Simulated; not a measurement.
Nb2Ru:

```
Ru Nb
1.0
     0.00000    2.32965    6.62219
     1.64377    0.00000    6.62219
     1.64377    2.32965    0.00000
Ru Nb
1 2
Direct
  0.00000 0.00000 0.00000
  0.66041 0.66041 0.33959
  0.33959 0.33959 0.66041
```

The cell comes from a database or a generator and needn't be the stable form of this composition.

| Quantity | Value |
| --- | --- |
| Program | unnamed code |
| Task | single point |
| Functional | PBEsol |
| Potentials or basis | built-in PAW |
| Cutoff | 420 eV (not typed: the program's choice for these potentials) |
| k mesh | 10 × 10 × 10 |
| Occupations | fermi-dirac, width 0.05 eV |
| Spin | no spin polarisation |

On this cell: pressure -9.7 GPa; largest force 0.097 eV/Å; band gap on the k mesh none (metal or under the smearing width).

The same run follows on a disturbed copy (atoms moved at random, drawn with an rms of 0.05 Å):

```
Ru Nb
1.0
     0.00000    2.32965    6.62219
     1.64377    0.00000    6.62219
     1.64377    2.32965    0.00000
Ru Nb
1 2
Direct
  0.99647 0.00022 0.00112
  0.65030 0.67343 0.34231
  0.34988 0.33210 0.64900
```

Problem. What does the disturbed cell give?

Solution. The energy (extrapolated to zero smearing) moves by +4.7 meV/atom; pressure -9.5 GPa; largest force 0.346 eV/Å; band gap on the k mesh none (metal or under the smearing width).

Forces on the atoms (eV/Å):
```
Ru  -0.029 -0.013  0.339
Nb  -0.216  0.043 -0.267
Nb   0.244 -0.029 -0.072
```

Stress tensor (GPa, compression positive):
```
-9.44  0.01 -0.11
 0.01 -9.48 -0.04
-0.11 -0.04 -9.62
```

Caveats: the PAW data sets come from PBE, with cores solved anew for the run's functional, which leaves a small shift of forces and pressure.

Of two timed runs behind this (PBEsol single point; inputs of 3 atoms), the shorter took 9.8 s of wall time and the longer 57 s, on one thread of Intel Xeon at 2.3 GHz. Launch command: `dft run input.yaml --threads 1 --pin off --max-ram 3584MiB --backend cpu --events-out ev --progress --plain --runs-dir out`. The hosts were shared, so the times are rough. The program was a development build.
